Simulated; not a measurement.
**2x2x4 SrO rock-salt block (Sr₈O₈): one molecule under many settings**

Aim: run 2x2x4 SrO rock-salt block (Sr₈O₈) under a spread of inputs, and see what each costs and gives.

Method: the settings change from run to run; program: unnamed code, Gaussian basis.

8 further runs of the same task are left out: 7 that didn't finish, 1 set aside as unsound or not needed. Runs told in other sessions of the task aren't counted.

## Step 1: The molecule

The geometry comes from an earlier relaxation with r2SCAN-D4/def2-SVP; it is a stationary point, not always the lowest conformer. Sr takes a core potential in def2 sets; no spin-orbit term is included.

16 atoms, charge 0, spin multiplicity 1.

Atoms are counted from 1 here; the program's logs count them from 0.

Bond lengths: Sr1–O2 2.369 Å, Sr1–O5 2.290 Å, Sr1–O9 2.290 Å, O2–Sr3 2.453 Å, O2–Sr6 2.436 Å, O2–Sr10 2.436 Å, Sr3–O4 2.379 Å, Sr3–O7 2.436 Å, Sr3–O11 2.436 Å, O4–Sr8 2.290 Å, O4–Sr12 2.290 Å, O5–Sr6 2.379 Å, O5–Sr13 2.290 Å, Sr6–O7 2.453 Å, Sr6–O14 2.436 Å, O7–Sr8 2.369 Å, O7–Sr15 2.436 Å, Sr8–O16 2.290 Å and more. Angles: O2–Sr1–O5 87.5°, O2–Sr1–O9 87.5°, O5–Sr1–O9 84.3°, Sr1–O2–Sr3 174.1°, Sr1–O2–Sr6 92.2°, Sr1–O2–Sr10 92.2°, Sr3–O2–Sr6 91.8°, Sr3–O2–Sr10 91.8°, Sr6–O2–Sr10 96.0°, O2–Sr3–O4 169.1°, O2–Sr3–O7 87.9°, O2–Sr3–O11 87.9°, O4–Sr3–O7 84.0°, O4–Sr3–O11 84.0°, O7–Sr3–O11 83.9°, Sr3–O4–Sr8 95.7°, Sr3–O4–Sr12 95.7°, Sr8–O4–Sr12 95.6° and more.

## Step 2: rPW86-PBE/def2-SVP

in.yaml reads:

```yaml
crystal:
  periodic: [false, false, false]
  atoms:
    - {symbol: Sr, position_ang: [-1.205707, -1.198282, -3.612785]}
    - {symbol: O, position_ang: [-1.155232, -1.150032, -1.244665]}
    - {symbol: Sr, position_ang: [-1.281929, -1.278289, 1.201753]}
    - {symbol: O, position_ang: [-1.085089, -1.084591, 3.564441]}
    - {symbol: O, position_ang: [-1.088176, 1.088521, -3.562227]}
    - {symbol: Sr, position_ang: [-1.279752, 1.282734, -1.199151]}
    - {symbol: O, position_ang: [-1.148780, 1.153996, 1.246898]}
    - {symbol: Sr, position_ang: [-1.194440, 1.202588, 3.615075]}
    - {symbol: O, position_ang: [1.081492, -1.088867, -3.564197]}
    - {symbol: Sr, position_ang: [1.277116, -1.283207, -1.201434]}
    - {symbol: O, position_ang: [1.150878, -1.153816, 1.244682]}
    - {symbol: Sr, position_ang: [1.201795, -1.202086, 3.612662]}
    - {symbol: Sr, position_ang: [1.198961, 1.197949, -3.614957]}
    - {symbol: O, position_ang: [1.152545, 1.149686, -1.246951]}
    - {symbol: Sr, position_ang: [1.283977, 1.278578, 1.198873]}
    - {symbol: O, position_ang: [1.092322, 1.085099, 3.561993]}
basis:
  gaussian: {orbitals: def2-SVP}
hamiltonian: {xc: {name: rPW86-PBE}}
scf: {omitted_lower_state_checks: [starts]}
output: {forces: true}
```

Launch:

```
> dft run in.yaml --threads 4 --pin off --events-out ev --progress --plain --max-ram 6963MiB
```

Output, cut to the lines that bear on the results:

```text
Functional definition: rPW86-PBE
  name "rPW86-PBE"
  cite "Murray, Lee & Langreth, J. Chem. Theory Comput. 5, 2754 (2009) doi:10.1021/ct900365q"
  cite "Perdew, Burke & Ernzerhof, Phys. Rev. Lett. 77, 3865 (1996) doi:10.1103/PhysRevLett.77.3865"
  parent pbe
[...]
3392 factors; their error is unknown
[...]
mean field -23119.09645284 eV, -849.6111239555 hartree, gradient 3.3e-5 eV, S^2 0.000000; 0 other end points of the search recorded, 0 dependent functions left out
[...]
reference -23119.09662840 eV, -849.6111304073 hartree; 72, 72 occupied and 224, 224 virtual orbitals, 3392 factors
Total energy: -23119.09662840 eV, -849.6111304073 hartree
Atom 0 at    -1.205707    -1.198282    -3.612785 Å, force    -0.278597    -0.277002    -0.263787 eV/Å
Atom 1 at    -1.155232    -1.150032    -1.244665 Å, force    -0.113080    -0.112670     0.021159 eV/Å
Atom 2 at    -1.281929    -1.278289     1.201753 Å, force    -0.255535    -0.254955    -0.017826 eV/Å
Atom 3 at    -1.085089    -1.084591     3.564441 Å, force    -0.164169    -0.163927     0.145339 eV/Å
Atom 4 at    -1.088176     1.088521    -3.562227 Å, force    -0.164286     0.164354    -0.145102 eV/Å
Atom 5 at    -1.279752     1.282734    -1.199151 Å, force    -0.254618     0.255705     0.017611 eV/Å
Atom 6 at    -1.148780     1.153996     1.246898 Å, force    -0.112589     0.113196    -0.020623 eV/Å
Atom 7 at    -1.194440     1.202588     3.615075 Å, force    -0.276752     0.278126     0.264449 eV/Å
Atom 8 at     1.081492    -1.088867    -3.564197 Å, force     0.163913    -0.164518    -0.145243 eV/Å
Atom 9 at     1.277116    -1.283207    -1.201434 Å, force     0.254679    -0.255088     0.017167 eV/Å
Atom 10 at     1.150878    -1.153816     1.244682 Å, force     0.112969    -0.113045    -0.020765 eV/Å
Atom 11 at     1.201795    -1.202086     3.612662 Å, force     0.276962    -0.278039     0.264009 eV/Å
Atom 12 at     1.198961     1.197949    -3.614957 Å, force     0.277683     0.276877    -0.264702 eV/Å
Atom 13 at     1.152545     1.149686    -1.246951 Å, force     0.113308     0.112558     0.020928 eV/Å
Atom 14 at     1.283977     1.278578     1.198873 Å, force     0.255734     0.254494    -0.017757 eV/Å
Atom 15 at     1.092322     1.085099     3.561993 Å, force     0.164378     0.163936     0.145142 eV/Å
Dipole moment:     0.000092    -0.000022     0.000118 e Å
Checks for a lower state left out: starts
```

It took 75 s on 4 threads of Arm Neoverse V1, shared host; peak memory 1.3 GiB.

Largest force 0.473 eV/Å, dipole 0.00 D.

## Step 3: wB97/def2-SVP

Set apart from the defaults: charge +1, multiplicity 2, restricted open-shell orbitals, a grid of angular degree 11, finite nuclei.

Changes to in.yaml since step 2:

```diff
@@ -20,4 +20,6 @@
 basis:
-  gaussian: {orbitals: def2-SVP}
-hamiltonian: {xc: {name: rPW86-PBE}}
+  gaussian: {orbitals: def2-SVP, final_grid: {core_spheres: 5, valence_spheres: 4, degree: 11}, nuclear_model: gaussian}
+total_charge: 1
+magnetization: {spin_polarized: false, initial_magnetization: 1}
+hamiltonian: {xc: {name: wB97}}
 scf: {omitted_lower_state_checks: [starts]}
```

Launched as before.

Output, cut to the lines that bear on the results:

```text
Functional definition: wB97
  name "wB97"
  cite "Chai & Head-Gordon, J. Chem. Phys. 128, 084106 (2008) doi:10.1063/1.2834918"
  cite "Becke, J. Chem. Phys. 107, 8554 (1997) doi:10.1063/1.475007"
[...]
  # The coefficients of nought are those of the uniform gas.
[...]
      + integral(e_c_pw_opposite_spin*poly(b97_u_opposite, 1, cos1, cos2, cos3, cos4))
[...]
3392 factors; their error is unknown
1272 factors; integrals over basis functions are off by at most 1.3e-5 eV
[...]
mean field -23065.90254035 eV, -847.6562837275 hartree, gradient 4.3e-6 eV, S^2 0.750000; 0 other end points of the search recorded, 0 dependent functions left out
[...]
reference -23065.90250939 eV, -847.6562825897 hartree; 72, 71 occupied and 224, 225 virtual orbitals, 3392 factors
Total energy: -23065.90250939 eV, -847.6562825897 hartree
[...]
Atom 7 at    -1.194440     1.202588     3.615075 Å, force    -0.340538     2.806306     0.040071 eV/Å
Atom 8 at     1.081492    -1.088867    -3.564197 Å, force     0.091835    -0.180420     0.277050 eV/Å
Atom 9 at     1.277116    -1.283207    -1.201434 Å, force     0.389400    -0.209615    -0.648900 eV/Å
Atom 10 at     1.150878    -1.153816     1.244682 Å, force    -0.579922    -0.212457     1.073793 eV/Å
Atom 11 at     1.201795    -1.202086     3.612662 Å, force     2.804620    -0.350525     0.037149 eV/Å
Atom 12 at     1.198961     1.197949    -3.614957 Å, force     0.315471     0.314758    -0.456135 eV/Å
Atom 13 at     1.152545     1.149686    -1.246951 Å, force     0.023992     0.022774     0.697471 eV/Å
Atom 14 at     1.283977     1.278578     1.198873 Å, force     0.596684     0.594989    -0.869361 eV/Å
Atom 15 at     1.092322     1.085099     3.561993 Å, force    -0.774545    -0.771744     0.354493 eV/Å
Dipole moment:    -0.561097    -0.561648     2.583167 e Å
Checks for a lower state left out: starts
```

Wall time 2.8 min (4 threads of Arm Neoverse V1, shared host); peak memory 3.8 GiB.

Largest force 2.827 eV/Å.

## Step 4: BLYP/def2-SVPD

Set apart from the defaults: multiplicity 3, restricted open-shell orbitals, atoms shaken by 0.03 Å, the search for lower states set to off.

in.yaml reads:

```yaml
crystal:
  periodic: [false, false, false]
  atoms:
    - {symbol: Sr, position_ang: [-1.226522, -1.201159, -3.603466]}
    - {symbol: O, position_ang: [-1.123954, -1.131231, -1.247261]}
    - {symbol: Sr, position_ang: [-1.274873, -1.230931, 1.224292]}
    - {symbol: O, position_ang: [-1.077792, -1.095802, 3.551945]}
    - {symbol: O, position_ang: [-1.097336, 1.101420, -3.520691]}
    - {symbol: Sr, position_ang: [-1.285708, 1.286118, -1.127406]}
    - {symbol: O, position_ang: [-1.145379, 1.168812, 1.257224]}
    - {symbol: Sr, position_ang: [-1.209414, 1.220851, 3.629088]}
    - {symbol: O, position_ang: [1.061183, -1.158202, -3.609002]}
    - {symbol: Sr, position_ang: [1.287786, -1.312825, -1.169976]}
    - {symbol: O, position_ang: [1.103569, -1.147585, 1.207938]}
    - {symbol: Sr, position_ang: [1.168649, -1.184983, 3.613055]}
    - {symbol: Sr, position_ang: [1.194684, 1.208483, -3.590724]}
    - {symbol: O, position_ang: [1.221902, 1.150868, -1.240553]}
    - {symbol: Sr, position_ang: [1.320713, 1.308631, 1.201325]}
    - {symbol: O, position_ang: [1.091248, 1.087532, 3.544123]}
basis:
  gaussian: {orbitals: def2-SVPD}
magnetization: {spin_polarized: false, initial_magnetization: 2}
hamiltonian: {xc: {name: BLYP}}
scf: {lower_state_search: off}
output: {forces: true}
```

The command is unchanged.

Output, cut to the lines that bear on the results:

```text
Functional definition: BLYP
  name "BLYP"
  cite "Becke, Phys. Rev. A 38, 3098 (1988) doi:10.1103/PhysRevA.38.3098"
  cite "Lee, Yang & Parr, Phys. Rev. B 37, 785 (1988) doi:10.1103/PhysRevB.37.785"
[...]
3848 factors; their error is unknown
[...]
mean field -23062.94148199 eV, -847.5474668399 hartree, gradient 3.6e-6 eV, S^2 2.000000; 0 other end points of the search recorded, 0 dependent functions left out
[...]
reference -23062.94182968 eV, -847.5474796174 hartree; 73, 71 occupied and 319, 321 virtual orbitals, 3848 factors
Total energy: -23062.94182968 eV, -847.5474796174 hartree
Atom 0 at    -1.226522    -1.201159    -3.603466 Å, force    -0.733957    -0.541020    -0.408226 eV/Å
Atom 1 at    -1.123954    -1.131231    -1.247261 Å, force    -0.066992    -0.023720     0.118592 eV/Å
Atom 2 at    -1.274873    -1.230931     1.224292 Å, force    -0.790089    -0.813753    -0.445570 eV/Å
[...]
Atom 8 at     1.061183    -1.158202    -3.609002 Å, force     0.369329     0.103758     0.275017 eV/Å
Atom 9 at     1.287786    -1.312825    -1.169976 Å, force     0.455940    -0.321505    -0.241032 eV/Å
Atom 10 at     1.103569    -1.147585     1.207938 Å, force     0.291960     0.077789     0.329735 eV/Å
Atom 11 at     1.168649    -1.184983     3.613055 Å, force     1.048884    -0.869718     0.370539 eV/Å
Atom 12 at     1.194684     1.208483    -3.590724 Å, force     0.615511     0.327368    -0.431214 eV/Å
Atom 13 at     1.221902     1.150868    -1.240553 Å, force    -0.253904    -0.120640     0.049739 eV/Å
Atom 14 at     1.320713     1.308631     1.201325 Å, force     0.371645     0.359239    -0.193622 eV/Å
Atom 15 at     1.091248     1.087532     3.544123 Å, force     0.173800     0.393259     0.116106 eV/Å
Dipole moment:     0.033968    -0.067226     0.007492 e Å
Checks for a lower state left out: stability, starts, cluster_reference, orbital_swaps, neighbouring_geometries, increment
```

It took 2.5 min on 4 threads of Arm Neoverse V1, shared host; peak memory 1.7 GiB.

Largest force 1.412 eV/Å, dipole 0.36 D.

## Step 5: All runs side by side

```
             level  charge  multiplicity  geometry  functions  energy (eV)     time
rPW86-PBE/def2-SVP       0             1   relaxed        296   -23119.097     75 s
     wB97/def2-SVP       1             2   relaxed        296   -23065.903  2.8 min
    BLYP/def2-SVPD       0             3    shaken        392   -23062.942  2.5 min
```

## Step 6: Summary of results

| quantity | value |
| --- | --- |
| runs | 3 |
| quickest | rPW86-PBE/def2-SVP, 75 s |
| slowest | wB97/def2-SVP, 2.8 min |

The runs differ in state or geometry as well as level, so their energies can't be set against each other. wB97/def2-SVP took 2 times as long as rPW86-PBE/def2-SVP. The jobs differ in tasks and options as well as level. At the r2SCAN-D4/def2-SVP geometry and in the same state, the sound runs without point charges leave forces up to 0.47 eV/Å (rPW86-PBE/def2-SVP).
